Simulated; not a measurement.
# V2O5: a trial structure relaxed

Where does V2O5 go from the start given, structure reported for this formula (Pmn2_1, No. 31)?

Program: an electronic-structure code. Level of theory: DFT r2SCAN, scalar-relativistic, plane waves, PAW. These are calculated values, not measurements.

## (1) Starting point

It takes space group Pmn2_1 (No. 31, orthorhombic). Conventional cell: a = 11.480 Å, b = 4.360 Å, c = 3.555 Å, α = 90.00°, β = 90.00°, γ = 90.00°. V (site symmetry 1) has 5 O at 1.58 to 2.01 Å as nearest neighbours. O (site symmetry m) is surrounded by 2 V at 1.75 Å. Around O (site symmetry 1) lie 1 V at 1.58 Å. O (site symmetry 1) is surrounded by 3 V at 1.75 to 2.01 Å.

Coordinates:

```cif
data_structure
_symmetry_space_group_name_H-M 'P 1'
_symmetry_Int_Tables_number 1
_cell_length_a 11.4800
_cell_length_b 4.3600
_cell_length_c 3.5550
_cell_angle_alpha 90.000
_cell_angle_beta 90.000
_cell_angle_gamma 90.000
_cell_volume 177.94
loop_
_atom_site_label
_atom_site_type_symbol
_atom_site_fract_x
_atom_site_fract_y
_atom_site_fract_z
_atom_site_occupancy
V1 V 0.14600 0.09500 0.00000 1
V2 V 0.35400 0.90500 0.50000 1
V3 V 0.85400 0.09500 0.00000 1
V4 V 0.64600 0.90500 0.50000 1
O1 O 0.00000 0.17000 0.11000 1
O2 O 0.50000 0.83000 0.61000 1
O3 O 0.15500 0.45000 0.92000 1
O4 O 0.34500 0.55000 0.42000 1
O5 O 0.84500 0.45000 0.92000 1
O6 O 0.65500 0.55000 0.42000 1
O7 O 0.19500 0.04000 0.46000 1
O8 O 0.30500 0.96000 0.96000 1
O9 O 0.80500 0.04000 0.46000 1
O10 O 0.69500 0.96000 0.96000 1
```

## (2) A first look at the start

Contents of input.yaml:

```yaml
crystal:
  lattice:
    - [11.48, 0.0, 0.0]
    - [0.0, 4.36, 0.0]
    - [0.0, 0.0, 3.555]
  atoms:
    - { symbol: V, position: [0.146, 0.095, 0.0], spin: 2.0 }
    - { symbol: V, position: [0.354, 0.905, 0.5], spin: 2.0 }
    - { symbol: V, position: [0.854, 0.095, 0.0], spin: 2.0 }
    - { symbol: V, position: [0.646, 0.905, 0.5], spin: 2.0 }
    - { symbol: O, position: [0.0, 0.17, 0.11] }
    - { symbol: O, position: [0.5, 0.83, 0.61] }
    - { symbol: O, position: [0.155, 0.45, 0.92] }
    - { symbol: O, position: [0.345, 0.55, 0.42] }
    - { symbol: O, position: [0.845, 0.45, 0.92] }
    - { symbol: O, position: [0.655, 0.55, 0.42] }
    - { symbol: O, position: [0.195, 0.04, 0.46] }
    - { symbol: O, position: [0.305, 0.96, 0.96] }
    - { symbol: O, position: [0.805, 0.04, 0.46] }
    - { symbol: O, position: [0.695, 0.96, 0.96] }
basis:
  ecutwfc: 500
kpoints:
  mp_grid: { grid: [2, 4, 6] }
hamiltonian:
  xc: r2scan
scf:
  occupations: { method: gaussian, width: 0.1 }
  lower_state_search: "off"
output:
  forces: true
  stress: true
  eigenvalues: true
  populations: true
magnetization:
  spin_polarized: true
```

On the command line:

```
> dft run input.yaml --threads 1 --pin off --max-ram 3072MiB --backend cpu --events-out ev --progress --plain --runs-dir out
```

Log, shortened:

```text
[...]
this state was not tested for a lower state beside it, because the mixer in use, unlike msr1, does not test its closes by its own steps (another_mixer; see scf.mixing.algorithm and scf.lower_state_search)
SCF converged after 22 iterations
Magnetization: 0.0000 μB (56.0000 up, 56.0000 down)
Absolute magnetization: 0.0000 μB (∫|ρ↑−ρ↓|, with the PAW one-centre terms)
Spin contamination: 0.0000 ħ² per cell (⟨S²⟩ above its minimum at these occupations)
[...]
Free energy (F): -17357.019973 eV
[...]
E sigma→0 (E₀):  -17357.019973 eV
Fermi energy:    5.702343 eV
[...]
--- Forces (eV/Å), atoms counted from 1 ---
  atom   1  V      0.09051113     2.40077234    -2.01640765
  atom   2  V     -0.09051113    -2.40077234    -2.01640765
  atom   3  V     -0.09051113     2.40077234    -2.01640765
  atom   4  V      0.09051113    -2.40077234    -2.01640765
  atom   5  O      0.00000000    -3.93078641     0.46956826
  atom   6  O     -0.00000000     3.93078641     0.46956826
  atom   7  O      1.14609949     1.28415676     0.28323641
  atom   8  O     -1.14609949    -1.28415676     0.28323641
[...]
--- Stress (GPa, compression-positive) ---
       23.427018      -0.000000      -0.000000
       -0.000000       1.467876       0.000000
       -0.000000       0.000000      11.001186
  P = ⅓ Tr σ = 11.9654 GPa (119.654 kbar)
--- Band table (eV; the first three rows and the last of 48) ---
[...]
--- Löwdin populations: 14 sites ---
  site symbol       q [e]    m [muB]
     0      V     11.5533    -0.0000
     1      V     11.5533    -0.0000
     2      V     11.5533    -0.0000
     3      V     11.5533    -0.0000
     4      O      6.6114     0.0000
     5      O      6.6114     0.0000
     6      O      6.3790     0.0000
     7      O      6.3790     0.0000
     8      O      6.3790     0.0000
     9      O      6.3790     0.0000
    10      O      6.6614    -0.0000
    11      O      6.6614    -0.0000
    12      O      6.6614    -0.0000
    13      O      6.6614    -0.0000
  spilling = 0.003591 (of n_electrons = 112.000000)
```

Run time: 5.3 min. Hardware: 1 thread of Arm Neoverse V2, shared host; peak memory 1 GiB.

Site by site:

| atom | Löwdin electrons |
| --- | --- |
| V1 | 11.55 |
| V2 | 11.55 |
| V3 | 11.55 |
| V4 | 11.55 |
| O5 | 6.61 |
| O6 | 6.61 |
| O7 | 6.38 |
| O8 | 6.38 |
| O9 | 6.38 |
| O10 | 6.38 |
| O11 | 6.66 |
| O12 | 6.66 |
| O13 | 6.66 |
| O14 | 6.66 |

The Löwdin counts miss 0.40 of the 112 electrons, which the atomic orbitals do not span, so they are no charges.

The probe gives pressure 12.0 GPa, largest force 3.96 eV/Å, gap on this mesh 1.85 eV. Stress or forces are large, so a loose relaxation on a coarse mesh comes first.

## (3) A loose first relaxation

Changes to input.yaml since step 2:

```diff
@@ -6,6 +6,6 @@
   atoms:
-    - { symbol: V, position: [0.146, 0.095, 0.0], spin: 2.0 }
-    - { symbol: V, position: [0.354, 0.905, 0.5], spin: 2.0 }
-    - { symbol: V, position: [0.854, 0.095, 0.0], spin: 2.0 }
-    - { symbol: V, position: [0.646, 0.905, 0.5], spin: 2.0 }
+    - { symbol: V, position: [0.146, 0.095, 0.0] }
+    - { symbol: V, position: [0.354, 0.905, 0.5] }
+    - { symbol: V, position: [0.854, 0.095, 0.0] }
+    - { symbol: V, position: [0.646, 0.905, 0.5] }
     - { symbol: O, position: [0.0, 0.17, 0.11] }
@@ -33,4 +33,6 @@
   eigenvalues: true
-  populations: true
-magnetization:
-  spin_polarized: true
+relax:
+  adjacent_minimum: "off"
+  f_tol: 0.04
+  max_steps: 70
+  cell: { stress_tol: 0.4 }
```

On the command line:

```
> dft run input.yaml --threads 1 --pin off --max-ram 3072MiB --backend cpu --events-out ev --progress --plain --runs-dir out
```

Log:

```text
Warning: RAYON_NUM_THREADS=1 ignored (pool sized by the plan → 1); use --threads N
Engine: dft, aarch64-unknown-linux-gnu
Pseudopotentials: kind: paw
Pseudopotential: V, paw, valence charge 13, recommended cutoff 500 eV (meta_gga), V.paw
Pseudopotential: O, paw, valence charge 6, recommended cutoff 500 eV (meta_gga), O.paw
Functional definition: r2SCAN
  parameter k0 = 0.174
  parameter k1 = 0.065
  parameter a1 = 4.9479
  exchange = r2scan_x(k0 = k0, k1 = k1, a1 = a1)
  correlation = r2scan_c
Crystal: 14 atoms, lattice volume = 177.938 Å³
Basis set: ecut = 500 eV, 4511 PW (Γ), exchange–correlation on 360×128×108 points (64 copies of the dense FFT grid, shifted against one another)
Bands: 70, of which v1, the nominal top of the filled ones, is band 56 counted from 1 (55 counted from 0)
Symmetry: 4 space group operations
Space group: Pmn21 (ITA 31), of the structure as read, at distance tolerance 5.6e-5 Å
k-points: 24 of 48 (time reversal used)
Non-local potential: V, projectors of the file, l = 0: 3, l = 1: 2, l = 2: 3, l = 3: 1
Non-local potential: O, projectors of the file, l = 0: 2, l = 1: 2, l = 2: 1
PAW form: soft (Blöchl's): semilocal exchange-correlation on the pseudo side does not see the compensation charge
PAW frozen core: V, regenerated for the run's functional (the file was generated under x = pbe(κ = 0.804, μ = 0.2195149727645171), c = pbe(β = 0.06672455060314922))
PAW frozen core: O, regenerated for the run's functional (the file was generated under x = pbe(κ = 0.804, μ = 0.2195149727645171), c = pbe(β = 0.06672455060314922))
PAW one-centre angular grid: V, 590 points (default); XC on 160 Gauss nodes
PAW one-centre angular grid: O, 302 points (default); XC on 160 Gauss nodes
Initial density: superposition of atomic densities (neutral atoms: chi_scale 0, normalization atom), corrected by the library's trained network
Initial wavefunctions: pseudopotential atomic-orbital guess
Functional: x = r2scan, c = r2scan; τ floored in thin density (d = 2e-4 eV/Å³)
SCF iter   1: F=-17353.998345 eV  HF=-17357.182193 eV  |F-HF|=3.18e0  |Δ(HF+E_count)|=         —  Δρ=4.29e-2  dr2=3.91e0  dr2_τ=1.32e0  ethr=1.77e-3  ⟨swp⟩=4.9  Hψ=6167  notcnv=0
preconditioner: auto → Resta (q_TF=auto, 2.526 Å⁻¹)  ε∞=6.4  [insulator: Δε(μ)=2.537 eV  Ē_g=10.666 eV  σ=0.100 eV  W_gap=1.00  n_scr=48 (ndim 8)  ℏωp=24.9 eV  f_vac=0.192  D(μ)=0.00/eV (n_scr^D=0)  ε∞_Penn≈6.4]
SCF iter   2: F=-17353.660377 eV  HF=-17357.477905 eV  |F-HF|=3.82e0  |Δ(HF+E_count)|=   2.96e-1  Δρ=4.95e-2  dr2=4.17e0  dr2_τ=4.52e-1  ethr=1.77e-3  ⟨swp⟩=2.5  Hψ=3454  notcnv=0  defer=214
SCF iter   3: F=-17357.011814 eV  HF=-17357.017119 eV  |F-HF|=5.30e-3  |Δ(HF+E_count)|=   4.61e-1  Δρ=7.12e-3  dr2=4.12e-2  dr2_τ=5.28e-3  ethr=1.77e-3  ⟨swp⟩=2.3  Hψ=2414  notcnv=0  defer=214
SCF iter   4: F=-17357.010580 eV  HF=-17357.019462 eV  |F-HF|=8.88e-3  |Δ(HF+E_count)|=   2.34e-3  Δρ=4.15e-3  dr2=1.84e-2  dr2_τ=2.90e-3  ethr=3.68e-5  ⟨swp⟩=2.0  Hψ=3002  notcnv=0  defer=212
SCF iter   5: F=-17357.014883 eV  HF=-17357.020638 eV  |F-HF|=5.76e-3  |Δ(HF+E_count)|=   1.18e-3  Δρ=1.98e-3  dr2=7.12e-3  dr2_τ=3.77e-4  ethr=1.64e-5  ⟨swp⟩=2.0  Hψ=2220  notcnv=0  defer=212
SCF iter   6: F=-17357.017703 eV  HF=-17357.020421 eV  |F-HF|=2.72e-3  |Δ(HF+E_count)|=   2.17e-4  Δρ=1.18e-3  dr2=3.07e-3  dr2_τ=1.15e-4  ethr=6.36e-6  ⟨swp⟩=2.0  Hψ=2270  notcnv=0  defer=212
SCF iter   7: F=-17357.019654 eV  HF=-17357.020160 eV  |F-HF|=5.06e-4  |Δ(HF+E_count)|=   2.61e-4  Δρ=4.98e-4  dr2=5.73e-4  dr2_τ=9.60e-6  ethr=2.75e-6  ⟨swp⟩=1.8  Hψ=1925  notcnv=0  defer=212
SCF iter   8: F=-17357.020048 eV  HF=-17357.020104 eV  |F-HF|=5.53e-5  |Δ(HF+E_count)|=   5.62e-5  Δρ=1.79e-4  dr2=6.35e-5  dr2_τ=3.57e-6  ethr=5.12e-7  ⟨swp⟩=2.0  Hψ=2102  notcnv=0  defer=212
SCF iter   9: F=-17357.019972 eV  HF=-17357.019972 eV  |F-HF|=5.84e-8  |Δ(HF+E_count)|=   1.31e-4  Δρ=2.15e-5  dr2=1.07e-6  dr2_τ=5.33e-8  ethr=5.67e-8  ⟨swp⟩=2.0  Hψ=2182  notcnv=0  defer=212
SCF iter  10: F=-17357.019972 eV  HF=-17357.019973 eV  |F-HF|=5.44e-7  |Δ(HF+E_count)|=   4.36e-7  Δρ=1.89e-5  dr2=7.29e-7  dr2_τ=3.47e-8  ethr=9.52e-10  ⟨swp⟩=2.1  Hψ=2375  notcnv=0  defer=212
SCF iter  11: F=-17357.019973 eV  HF=-17357.019973 eV  |F-HF|=4.38e-8  |Δ(HF+E_count)|=   2.49e-8  Δρ=5.75e-6  dr2=7.01e-8  dr2_τ=1.16e-9  ethr=8.93e-11  ⟨swp⟩=8.1  Hψ=7139  notcnv=0
SCF 1 converged in 11 iterations: F = -17357.019973 eV  dr2 = 7.01e-8
relax step   1: F+E_penalty+E_count = -17357.01997251 eV  Δ(F+E_penalty+E_count) = +0.000e0 eV  max|allowed force component| = 3.931e0 eV/Å  Δτ_max = 0.0000 Å  P = +11.965 GPa  Ω = 177.938 Å³  (11 SCF iters, dr2 threshold 1.00e-7 eV, accepted)
[... from here on, the SCF cycles and remarks between the steps are left out ...]
relax step   2: F+E_penalty+E_count = -17360.26035655 eV  Δ(F+E_penalty+E_count) = -3.240e0 eV  max|allowed force component| = 2.275e0 eV/Å  Δτ_max = 0.1932 Å  P = +1.002 GPa  Ω = 178.529 Å³  energy of the carried Pulay correction = -4.463e-4 eV  (10 SCF iters, dr2 threshold 1.40e-6 eV, accepted)
relax step   3: F+E_penalty+E_count = -17361.43901413 eV  Δ(F+E_penalty+E_count) = -1.179e0 eV  max|allowed force component| = 1.676e0 eV/Å  Δτ_max = 0.2000 Å  P = +2.383 GPa  Ω = 174.295 Å³  energy of the carried Pulay correction = +2.783e-3 eV  (10 SCF iters, dr2 threshold 1.40e-6 eV, accepted)
relax step   4: F+E_penalty+E_count = -17362.27970385 eV  Δ(F+E_penalty+E_count) = -8.407e-1 eV  max|allowed force component| = 6.984e-1 eV/Å  Δτ_max = 0.1949 Å  P = -1.446 GPa  Ω = 175.287 Å³  energy of the carried Pulay correction = +2.020e-3 eV  (10 SCF iters, dr2 threshold 1.40e-6 eV, accepted)
relax step   5: F+E_penalty+E_count = -17362.54839568 eV  Δ(F+E_penalty+E_count) = -2.687e-1 eV  max|allowed force component| = 8.605e-1 eV/Å  Δτ_max = 0.2000 Å  P = +1.865 GPa  Ω = 176.381 Å³  energy of the carried Pulay correction = +1.183e-3 eV  (9 SCF iters, dr2 threshold 1.40e-6 eV, accepted)
relax step   6: F+E_penalty+E_count = -17362.58782986 eV  Δ(F+E_penalty+E_count) = -3.943e-2 eV  max|allowed force component| = 5.511e-1 eV/Å  Δτ_max = 0.1016 Å  P = -1.920 GPa  Ω = 179.232 Å³  energy of the carried Pulay correction = -9.754e-4 eV  (9 SCF iters, dr2 threshold 1.40e-6 eV, accepted)
relax step   7: F+E_penalty+E_count = -17362.60741249 eV  Δ(F+E_penalty+E_count) = -1.958e-2 eV  max|allowed force component| = 8.843e-2 eV/Å  Δτ_max = 0.0262 Å  P = +0.007 GPa  Ω = 178.740 Å³  energy of the carried Pulay correction = -6.056e-4 eV  (7 SCF iters, dr2 threshold 1.40e-6 eV, accepted)
relax step   8: F+E_penalty+E_count = -17362.61043903 eV  Δ(F+E_penalty+E_count) = -3.027e-3 eV  max|allowed force component| = 2.352e-2 eV/Å  Δτ_max = 0.0187 Å  P = +0.042 GPa  Ω = 178.509 Å³  energy of the carried Pulay correction = -4.315e-4 eV  (8 SCF iters, dr2 threshold 4.89e-7 eV, accepted)
relax step   9: F+E_penalty+E_count = -17362.61087292 eV  Δ(F+E_penalty+E_count) = -4.339e-4 eV  max|allowed force component| = 2.333e-2 eV/Å  Δτ_max = 0.0000 Å  P = +0.026 GPa  Ω = 178.509 Å³  stress off target by 1.19e-1 GPa  SCF on the basis re-selected at this cell (its energy is not comparable with the rows above)  (5 SCF iters)
basis re-selected at this cell: Δ(F+E_penalty+E_count) = -4.339e-4 eV, ΔP = -0.016 GPa vs the last step (what re-selecting the basis moved, of the pressure what is left beyond the Pulay correction that the steps carried, after the strain that the cell walked since its last selection, with what the two solves' SCF thresholds leave and, on support functions, any second-order correction that the steps lacked; it is no measure of the basis error at this ecutwfc). This SCF's stress stands 1.19e-1 GPa from its target on what of the cell is left free (relax.cell.stress_tol is 4.00e-1 GPa) and its largest allowed force component is 2.33e-2 eV/Å (relax.f_tol is 4.00e-2 eV/Å): within both
SCF converged after 5 iterations
Free energy (F): -17362.610873 eV
Harris-Foulkes:  -17362.610873 eV  (|F-HF|=1.98e-8)
Internal energy: -17362.610873 eV  (E = F + TS)
E sigma→0 (E₀):  -17362.610873 eV
Fermi energy:    4.908302 eV
--- Per-component energies (eV) ---
  E_band       = -1537.782772
  E_kinetic    = 3097.686856
  E_local      = -11232.670422  (includes V_loc(G=0)·N_el)
  E_nonlocal   = 266.609361
  E_hartree    = 4581.757639
  E_xc         = -1236.343286
  E_vxc        = -1791.507334  (∫ρ·V_xc dr)
  E_paw        = -6068.298906  (= ΣΔE_a)
  E_vpaw       = -1161.218585  (= ΣTr[D̂ρ^β])
  E_aug_tail   = 0.010829  (compensation charges beyond the density's cutoff)
  E_vtau       = 119.793384  (kinetic-family band-sum trace: ∫τ·v_τ [+ j·A + Jᵃ·Aᵃ] dr)
  E_ewald      = -6769.980412
  E_core_change = -1.382533  (= ΣΔE_core)
  E_smearing   = -0.000000  (= −TS)
  E_closure    = 0.000000  (closes the sum)
  Σ components = -17362.610873   (vs F -17362.610873, Δ=0.00e0)
--- Forces (eV/Å), atoms counted from 1 ---
  atom   1  V      0.00179699     0.02333189    -0.00008170
  atom   2  V     -0.00179699    -0.02333189    -0.00008170
  atom   3  V     -0.00179699     0.02333189    -0.00008170
  atom   4  V      0.00179699    -0.02333189    -0.00008170
  atom   5  O     -0.00000000    -0.00106399     0.00104450
  atom   6  O      0.00000000     0.00106399     0.00104450
  atom   7  O     -0.00345674    -0.00911896     0.00037590
  atom   8  O      0.00345674     0.00911896     0.00037590
  atom   9  O      0.00345674    -0.00911896     0.00037590
  atom  10  O     -0.00345674     0.00911896     0.00037590
  atom  11  O     -0.00472124    -0.00148546    -0.00081678
  atom  12  O      0.00472124     0.00148546    -0.00081678
  atom  13  O      0.00472124    -0.00148546    -0.00081678
  atom  14  O     -0.00472124     0.00148546    -0.00081678
  max |Σ_I F_I| component: 1.33e-6 eV/Å
--- Stress (GPa, compression-positive) ---
        0.118748       0.000000       0.000000
        0.000000      -0.051193       0.000000
        0.000000       0.000000       0.010518
  P = ⅓ Tr σ = 0.0260 GPa (0.260 kbar)
--- Band table (eV; the first three rows and the last of 24) ---
  k-point 0: bands = ["-62.6599", "-62.6580", "-62.6475", "-62.6455", "-35.5926", "-35.5901", "-35.5834", "-35.5783", "-35.4381", "-35.3779", "-35.3480", "-35.3121", "-35.3093", "-35.2898", "-35.2730", "-35.2702", "-14.8493", "-14.7206", "-13.7171", "-13.6328", "-13.5493", "-13.4544", "-13.0833", "-13.0740", "-12.9214", "-12.8908", "-0.7199", "-0.6972", "-0.6833", "-0.5500", "-0.4062", "0.1334", "0.8205", "0.8240", "1.0497", "1.0579", "1.4086", "1.4478", "1.5641", "1.6278", "1.6518", "1.7669", "1.8082", "1.8723", "1.9969", "2.0015", "2.1080", "2.2873", "2.2889", "2.7410", "2.7983", "2.8243", "2.8853", "3.0822", "3.1288", "3.2260", "6.0097", "6.1761", "7.4637", "7.5439", "7.5641", "7.7102", "7.9468", "8.2059", "8.3889", "8.7797", "8.7988", "8.9560", "9.0497", "9.3255"]
[... 3 lines left out ...]
--- Relaxed structure (8 steps of the walk, 8 accepted, 1 SCFs on fresh bases) ---
  F+E_penalty+E_count = -17362.61087292 eV   max|allowed force component| = 2.333e-2 eV/Å   (the final SCF, on the basis selected at the relaxed cell)
  cell:  # Å, volume = 178.5092 Å³
    - [11.512854268585555, -4.390363101061917e-18, 4.776055052512074e-32]
    - [-1.6674201324590572e-18, 4.377559817174547, -6.867449572932863e-33]
    - [1.4789961421324412e-32, -5.599491566921176e-33, 3.5419742641517895]
  atoms:
    - { symbol: V, position: [0.14841321509851244, 0.11243042550226176, -0.018555867725928262] }
    - { symbol: V, position: [0.3515867849014874, 0.8875695744977383, 0.48144413227407173] }
    - { symbol: V, position: [0.8515867849014873, 0.11243042550226176, -0.018555867725928262] }
    - { symbol: V, position: [0.6484132150985125, 0.8875695744977383, 0.48144413227407173] }
    - { symbol: O, position: [3.391410267189102e-18, 0.004529613277658088, -0.018630994874345462] }
    - { symbol: O, position: [0.5, 0.9954703867223418, 0.48136900512565467] }
    - { symbol: O, position: [0.14612922233402165, 0.47173896302620855, 0.9814223561656324] }
    - { symbol: O, position: [0.35387077766597824, 0.5282610369737916, 0.4814223561656323] }
    - { symbol: O, position: [0.8538707776659782, 0.47173896302620855, 0.9814223561656324] }
    - { symbol: O, position: [0.6461292223340217, 0.5282610369737916, 0.4814223561656323] }
    - { symbol: O, position: [0.18138614531653086, 0.005384910447989888, 0.48144900899746884] }
    - { symbol: O, position: [0.3186138546834691, 0.9946150895520101, 0.9814490089974687] }
    - { symbol: O, position: [0.8186138546834693, 0.005384910447989885, 0.48144900899746884] }
    - { symbol: O, position: [0.6813861453165307, 0.9946150895520101, 0.9814490089974687] }
```

Wall time 10 min (1 thread of Arm Neoverse V2, shared host); peak memory 0.77 GiB.

Step by step:

```csv
step,energy from step 1 (eV/cell),largest force component (eV/Å),pressure (GPa),volume (Å³)
1,0.0000,3.9307,11.97,177.94
2,-3.2404,2.2752,1.00,178.53
3,-4.4190,1.6762,2.38,174.30
4,-5.2597,0.6984,-1.45,175.29
5,-5.5284,0.8605,1.87,176.38
6,-5.5679,0.5511,-1.92,179.23
7,-5.5874,0.0884,0.01,178.74
8,-5.5905,0.0235,0.04,178.51
9,-5.5909,0.0233,0.03,178.51
```

Step 1 is the start. Step 9 repeats the geometry before it on a plane-wave basis chosen anew for that cell, so its energy need not be comparable with the rows above.

|  | before | after | change |
| --- | --- | --- | --- |
| a (Å) | 11.480 | 11.513 | +0.3 % |
| b (Å) | 4.360 | 4.378 | +0.4 % |
| c (Å) | 3.555 | 3.542 | -0.4 % |
| volume (Å³/atom) | 12.71 | 12.75 | +0.3 % |
| shortest distance (Å) | 1.577 | 1.573 | -0.3 % |
| space group (0.01 Å) | Pmn2_1 | Pmmn | changed |

(Part 1 of 2 ends here.)
